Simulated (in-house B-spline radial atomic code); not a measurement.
# Ds⁶⁹⁺: RPA and G0W0 on different mean-field starts

Question: which mean-field start gives which removal energy for Ds⁶⁹⁺, before and after G0W0?

Program: an in-house B-spline radial atomic code, version 1. Level of theory: RPA, second order, AC-SOSEX and G0W0 (contour deformation) on a scalar-relativistic mean field, all electrons; no spin-orbit coupling, Breit or QED terms, no two-electron picture change. These are calculated values, not measurements, unless marked.

**1. The atom as given**

```
element       : darmstadtium (Z = 110)
charge        : +69
electrons     : 41
configuration : [Kr] 4d5
Hamiltonian   : scalar-relativistic (spin-free one-electron X2C), finite nucleus
starts        : Hartree-Fock, PBE, r2SCAN0, BHandHLYP, exchange-only LDA
```

The outer shells:

Ds69+
```
[Kr] core
4d [↑ ][↑ ][↑ ][↑ ][↑ ]
```

**2. Hartree-Fock start**

Settings of the run:

```ini
Z = 110
electrons = 41.0
configuration = [Kr] 4d5
hamiltonian = x2c
method = hf
lmax = 9
rms_radius = 6.0522139476378785
spin_polarised = True
box_radius = 1.65
intervals = 59
```

Launch:

```sh
$ python run_gw.py task.json out
```

One command runs all members of the session, one after another, from task.json.

The program writes no log. Results of the run, from its result record (rounded, main fields):

```text
{
  "status": "converged",
  "energies [hartree]": {
    "mean_field": -40604.98376,
    "exx_total": -40604.98376,
    "exchange": -499.9115973,
    "rpa": -4.0907179,
    "rpa_summed": -4.03027,
    "direct_second_order": -4.2578581,
    "second_order_exchange": 1.2465199,
    "sosex": 1.221148
  },
  "rpa_by_multipole [hartree]": [-0.86125, -1.56333, -0.654053, -0.451315, -0.230792, -0.138216, -0.0681112, -0.0381606, -0.0171051, -0.00624217, -0.00149351, -0.000203403],
  "polarisability [bohr^3: independent particles, RPA]": [0.00837084, 0.00651231],
  "gap [hartree]": 20.20503,
  "levels [hartree]": [
    {"name": "4d up", "occ": 1, "e": -188.8278, "sx": -8.002387, "vxc": -8.002387, "sc": -0.01984894, "z": 0.995922, "qp": -188.8509, "tail": -0.003256712},
    {"name": "4p down", "occ": 1, "e": -210.3973, "sx": -7.355383, "vxc": -7.355383, "sc": -0.08214318, "z": 0.9960531, "qp": -210.4823, "tail": -0.002805973},
    {"name": "4d down", "occ": 0, "e": -184.2016, "sx": -3.344882, "vxc": -3.344882, "sc": -0.1833468, "z": 0.9958042, "qp": -184.3882, "tail": -0.003250144}
  ]
}
```

Run time: 4.4 s. Hardware: 1 thread, shared host.

In the record, exx_total is the Hartree-Fock functional on the start's orbitals, rpa_summed the RPA energy up to lmax and rpa the same with the tail beyond it, gap the smallest same-spin excitation energy of the start. For a level, e is the start's value, sx and sc the exchange and correlation self-energies, vxc the start's own term, z the quasi-particle weight, and qp = e + sx − vxc + sc + tail. Deeper levels of weight under 0.85 meet poles of the self-energy and are not shown.

Highest level 4d↑: -5138.27 eV in the start, -5138.90 eV after G0W0, weight 1.00.

The largest part of the RPA energy comes from multipole 1 (39 % of the sum).

**3. PBE start**

Changes to the settings of step 2:

```diff
@@ -4,3 +4,3 @@
 hamiltonian = x2c
-method = hf
+method = pbe,pbe
 lmax = 9
```

Results of the run:

```text
{
  "status": "converged",
  "energies [hartree]": {
    "mean_field": -40616.30864,
    "exx_total": -40604.91588,
    "exchange": -499.9189011,
    "rpa": -4.2257694,
    "rpa_summed": -4.1649801,
    "direct_second_order": -4.4215462,
    "second_order_exchange": 1.2886487,
    "sosex": 1.2589671
  },
  "rpa_by_multipole [hartree]": [-0.881688, -1.63838, -0.671778, -0.464614, -0.235281, -0.140775, -0.0688163, -0.0384532, -0.017213, -0.00627711, -0.00150109, -0.000204317],
  "polarisability [bohr^3: independent particles, RPA]": [0.00982064, 0.00732141],
  "gap [hartree]": 16.25662,
  "levels [hartree]": [
    {"name": "4d up", "occ": 1, "e": -186.9676, "sx": -8.023777, "vxc": -6.169524, "sc": -0.01582341, "z": 0.9949295, "qp": -188.841, "tail": -0.003278961},
    {"name": "4p down", "occ": 1, "e": -208.6832, "sx": -7.387186, "vxc": -5.678514, "sc": -0.08318525, "z": 0.9952526, "qp": -210.4779, "tail": -0.002822626},
    {"name": "4s down", "occ": 1, "e": -238.5242, "sx": -9.253084, "vxc": -6.474945, "sc": -0.597448, "z": 0.9396963, "qp": -241.9023, "tail": -0.002548368},
    {"name": "4d down", "occ": 0, "e": -186.1026, "sx": -3.384714, "vxc": -5.300163, "sc": -0.1997538, "z": 0.9947222, "qp": -184.3902, "tail": -0.00328358}
  ]
}
```

It took 4.6 s on 1 thread, shared host.

The 4d↑ level moves from -5087.65 to -5138.62 eV (weight 0.99).

**4. r2SCAN0 start**

Changes to the settings of step 3:

```diff
@@ -4,3 +4,3 @@
 hamiltonian = x2c
-method = pbe,pbe
+method = r2scan0
 lmax = 9
```

Results of the run:

```text
{
  "status": "converged",
  "energies [hartree]": {
    "mean_field": -40612.15503,
    "exx_total": -40604.96501,
    "exchange": -499.9273324,
    "rpa": -4.1744494,
    "rpa_summed": -4.1139652,
    "direct_second_order": -4.3596991,
    "second_order_exchange": 1.2723895,
    "sosex": 1.2443045
  },
  "rpa_by_multipole [hartree]": [-0.873164, -1.61189, -0.664894, -0.45941, -0.233299, -0.139601, -0.0683993, -0.0382438, -0.0171246, -0.00624583, -0.00149369, -0.000203376],
  "polarisability [bohr^3: independent particles, RPA]": [0.00931045, 0.00704232],
  "gap [hartree]": 17.45985,
  "levels [hartree]": [
    {"name": "4d up", "occ": 1, "e": -187.5681, "sx": -8.015974, "vxc": -6.757069, "sc": -0.01761353, "z": 0.995294, "qp": -188.8479, "tail": -0.003257065},
    {"name": "4p down", "occ": 1, "e": -209.2427, "sx": -7.375486, "vxc": -6.221854, "sc": -0.08305395, "z": 0.9955395, "qp": -210.4822, "tail": -0.002803275},
    {"name": "4s down", "occ": 1, "e": -239.4417, "sx": -9.228556, "vxc": -7.363758, "sc": -0.726594, "z": 0.914926, "qp": -242.0356, "tail": -0.00246328},
    {"name": "4d down", "occ": 0, "e": -185.5313, "sx": -3.373454, "vxc": -4.708807, "sc": -0.1933303, "z": 0.9951264, "qp": -184.3925, "tail": -0.003257567}
  ]
}
```

It took 4 s on 1 thread, shared host.

Highest level 4d↑: -5103.99 eV in the start, -5138.81 eV after G0W0, weight 1.00.

**5. BHandHLYP start**

Changes to the settings of step 4:

```diff
@@ -4,3 +4,3 @@
 hamiltonian = x2c
-method = r2scan0
+method = bhandhlyp
 lmax = 9
```

Results of the run:

```text
{
  "status": "converged",
  "energies [hartree]": {
    "mean_field": -40612.98246,
    "exx_total": -40604.96594,
    "exchange": -499.9231412,
    "rpa": -4.1555625,
    "rpa_summed": -4.094946,
    "direct_second_order": -4.3356373,
    "second_order_exchange": 1.2665404,
    "sosex": 1.2392247
  },
  "rpa_by_multipole [hartree]": [-0.871478, -1.59873, -0.662701, -0.457715, -0.232992, -0.139451, -0.0684592, -0.0383051, -0.0171584, -0.00625943, -0.00149725, -0.00020385],
  "polarisability [bohr^3: independent particles, RPA]": [0.00902872, 0.00688888],
  "gap [hartree]": 18.22857,
  "levels [hartree]": [
    {"name": "4d up", "occ": 1, "e": -187.918, "sx": -8.013089, "vxc": -7.107079, "sc": -0.01805292, "z": 0.9954712, "qp": -188.8454, "tail": -0.003267278},
    {"name": "4p down", "occ": 1, "e": -209.5701, "sx": -7.371901, "vxc": -6.548364, "sc": -0.08279937, "z": 0.9956825, "qp": -210.4793, "tail": -0.002813893},
    {"name": "4s down", "occ": 1, "e": -239.9499, "sx": -9.230575, "vxc": -7.876042, "sc": -0.8279414, "z": 0.8927069, "qp": -242.1348, "tail": -0.002412283},
    {"name": "4d down", "occ": 0, "e": -185.1821, "sx": -3.365166, "vxc": -4.35154, "sc": -0.1912467, "z": 0.9953132, "qp": -184.3903, "tail": -0.003266489}
  ]
}
```

Wall time 4.6 s (1 thread, shared host).

The 4d↑ level moves from -5113.51 to -5138.74 eV (weight 1.00).

**6. Exchange-only LDA start**

Changes to the settings of step 5:

```diff
@@ -4,3 +4,3 @@
 hamiltonian = x2c
-method = bhandhlyp
+method = lda,
 lmax = 9
```

Results of the run:

```text
{
  "status": "converged",
  "energies [hartree]": {
    "mean_field": -40583.36949,
    "exx_total": -40604.92203,
    "exchange": -499.623704,
    "rpa": -4.2264967,
    "rpa_summed": -4.1657189,
    "direct_second_order": -4.422668,
    "second_order_exchange": 1.2885655,
    "sosex": 1.2588307
  },
  "rpa_by_multipole [hartree]": [-0.881976, -1.6388, -0.671848, -0.464633, -0.235264, -0.140752, -0.0688028, -0.0384458, -0.01721, -0.00627618, -0.00150072, -0.000204259],
  "polarisability [bohr^3: independent particles, RPA]": [0.00984384, 0.00733494],
  "gap [hartree]": 16.20003,
  "levels [hartree]": [
    {"name": "4d up", "occ": 1, "e": -186.8214, "sx": -8.024199, "vxc": -6.014109, "sc": -0.01498114, "z": 0.994914, "qp": -188.8497, "tail": -0.003277207},
    {"name": "4p down", "occ": 1, "e": -208.5183, "sx": -7.388682, "vxc": -5.503577, "sc": -0.0822665, "z": 0.9952435, "qp": -210.4885, "tail": -0.002821267},
    {"name": "4s down", "occ": 1, "e": -238.2838, "sx": -9.253398, "vxc": -6.221463, "sc": -0.5828139, "z": 0.9422084, "qp": -241.9011, "tail": -0.002553888},
    {"name": "4d down", "occ": 0, "e": -185.9868, "sx": -3.387035, "vxc": -5.176704, "sc": -0.1993626, "z": 0.9947228, "qp": -184.3997, "tail": -0.003282942}
  ]
}
```

Wall time 4.4 s (1 thread, shared host).

The 4d↑ level moves from -5083.67 to -5138.86 eV (weight 0.99).

**7. All runs in one table**

```tsv
start	level	mean field (eV)	G0W0 (eV)	weight	RPA (hartree)	RPA+SOSEX (hartree)	α, direct RPA (bohr³)	time	miss (eV)
Hartree-Fock	4d↑	-5138.27	-5138.90	0.996	-4.09072	-2.86957	0.006512	4.4 s	+78.9
PBE	4d↑	-5087.65	-5138.62	0.995	-4.22577	-2.96680	0.007321	4.6 s	+78.6
r2SCAN0	4d↑	-5103.99	-5138.81	0.995	-4.17445	-2.93014	0.007042	4 s	+78.8
BHandHLYP	4d↑	-5113.51	-5138.74	0.995	-4.15556	-2.91634	0.006889	4.6 s	+78.7
exchange-only LDA	4d↑	-5083.67	-5138.86	0.995	-4.22650	-2.96767	0.007335	4.4 s	+78.9
```

The miss is the G0W0 removal energy (the level with its sign changed) less the tabulated theoretical ionisation energy, 5060.0 ± 50 eV. Times are single runs on a shared host.

**8. Summary of results**

| quantity | value |
| --- | --- |
| highest level, mean field (range over the runs) | -5138.27 to -5083.67 eV |
| highest level, G0W0 (range over the runs) | -5138.90 to -5138.62 eV |
| RPA correlation energy | -4.226 to -4.091 hartree |
| RPA+SOSEX | -2.9677 to -2.8696 hartree |
| tabulated theoretical ionisation energy (4d shell) | 5060.0 ± 50 eV (NIST Atomic Spectra Database, ionization energies) |
| G0W0 removal energy less that value | +78.6 to +78.9 eV |

**Reading.** G0W0 turns a spread of 54.6 eV among the starts into one of 0.27 eV, 0.49 % of it. Semilocal starts leave the level too high; G0W0 lowers it by 51 to 55 eV. RPA gives the most correlation on exchange-only LDA and the least on Hartree-Fock (3.2 % apart); over the runs it loosely follows the gap of the start, as smaller excitation energies give more correlation. All runs miss the tabulated theoretical ionisation energy, 5060.0 ± 50 eV, by about +78.8 eV (+1.6 %), far more than they differ among themselves. Read as a removal energy, the bare PBE level is off by +27.6 eV (+0.55 %) and the nearest bare level, exchange-only LDA's, by +23.7 eV, nearer than G0W0, but by cancellation: self-interaction lowers its value while this Hamiltonian leaves the G0W0 value too high. Spin-orbit coupling, which splits the 4d shell strongly in so heavy an element, is left out.
